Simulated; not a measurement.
# Ni3Au under changes of volume

One of the cells (12.622 Å³/atom); the others are scaled copies at fixed shape and fractional positions:

```
Au Ni
1.0
    -1.83687    1.83687    3.74085
     1.83687   -1.83687    3.74085
     1.83687    1.83687   -3.74085
Au Ni
1 3
Cartesian
  0.0000 0.0000 0.0000
  0.0000 0.0000 3.7408
  1.8369 0.0000 1.8704
  0.0000 1.8369 1.8704
```

The cell comes from a database or a generator and needn't be the stable form of this composition.

```yaml
Program: an electronic-structure code
Functional: PBEsol
Potentials_or_basis: all-electron LAPW, scalar-relativistic
Cutoff: 298 eV (chosen from the basis error)
Basis_error_allowed: 0.001 eV/atom
k_mesh: 10 × 10 × 10
Occupations: fermi-dirac, width 0.05 eV
Spin: collinear spin, ferromagnetic start
Starting_moments: "[0.0, 1.0, 1.0, 1.0] μB"
```

```tsv
volume (Å³/atom)	energy over the lowest point (meV/atom)	pressure (GPa)	moment (μB per cell)
11.865	?	?	?
12.117	0.00	-0.8	1.67
12.370	4.54	-4.8	1.70
12.622	15.05	-8.4	1.71
12.874	30.81	-11.5	1.73
13.127	51.20	-14.2	1.75
13.379	75.63	-16.6	1.77
```

Problem. What does the run at 11.865 Å³/atom give?

Solution. Energy over the lowest point 2.22 meV/atom; pressure 3.8 GPa; moment 1.65 μB per cell.

Worked out: A Birch-Murnaghan fit of order 3 (a polynomial in V^(-2/3)) to the other rows has its minimum at 12.07 Å³/atom, just outside them, with B0 = V·E''(V) = 211 GPa and B' = 5.1 at fixed shape and positions, which overstates the stiffness. It gives 2.24 meV/atom at 11.865 Å³/atom, against the run's 2.22, and -dE/dV = 3.8 GPa, against 3.8. A straight line through the other rows of the moment, of slope 0.0759 μB per Å³/atom, extrapolates to 1.65 μB, against the run's 1.65.

Energies are extrapolated to zero smearing.

Cost: 7 timed runs behind this (PBEsol single point; inputs of 4 atoms) needed 87 to 96 s of wall time each (median 94 s), on 4 threads of Arm Neoverse V1. Launch command: `dft run input.yaml --threads 4 --pin off --max-ram 12288MiB --backend cpu --events-out ev --progress --plain --runs-dir out`. The hosts were shared, so the times are rough. The program was a development build.
